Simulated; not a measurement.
ZnGeAs2: single point with PBE

Crystal: ZnGeAs2.

```
As Ge Zn
1.0
     4.04554    0.00000    0.00000
     0.00000    4.04554    0.00000
     0.00000    0.00000    5.75165
As Ge Zn
2 1 1
Cartesian
  0.0037 2.0372 1.3829
  2.0052 0.0254 4.3622
  0.0033 0.0038 2.9188
  2.0232 2.0086 0.0015
```

The cell comes from a database or a generator and needn't be the stable form of this composition.

The cell isn't the ideal one: atoms moved at random, drawn with an rms of 0.05 Å.

```json
{"Program": "unnamed code", "Task": "single point", "Functional": "PBE", "Potentials or basis": "built-in PAW", "Cutoff": "420 eV (not typed: the program's choice for these potentials)", "k mesh": "7 × 7 × 5", "Occupations": "fermi-dirac, width 0.05 eV", "Spin": "no spin polarisation"}
```

```json
{"Pressure": "-0.1 GPa", "Largest force": "0.604 eV/Å", "Band gap on the k mesh": "none (metal or under the smearing width)"}
```

Forces in eV/Å, atoms in the order of the input:
```
As  -0.033 -0.064  0.345
As   0.170 -0.296  0.158
Ge  -0.153  0.094 -0.576
Zn   0.017  0.265  0.073
```

Stress tensor (GPa, compression positive):
```
 0.68  0.01  0.22
 0.01 -0.67  0.49
 0.22  0.49 -0.23
```

Levels at points of the mesh, in eV from the Fermi level:
```tsv
k point	band 24	band 25	band 26	band 27	band 28	band 29	band 30	band 31	band 32	band 33
(0.00, 0.00, 0.00)	-2.98	-2.81	-0.51	-0.15	0.09	0.18	1.08	2.35	3.17	3.31
```

Wall time 31 s on 2 threads of Arm Neoverse V1 (shared host), peak memory 0.57 GiB.
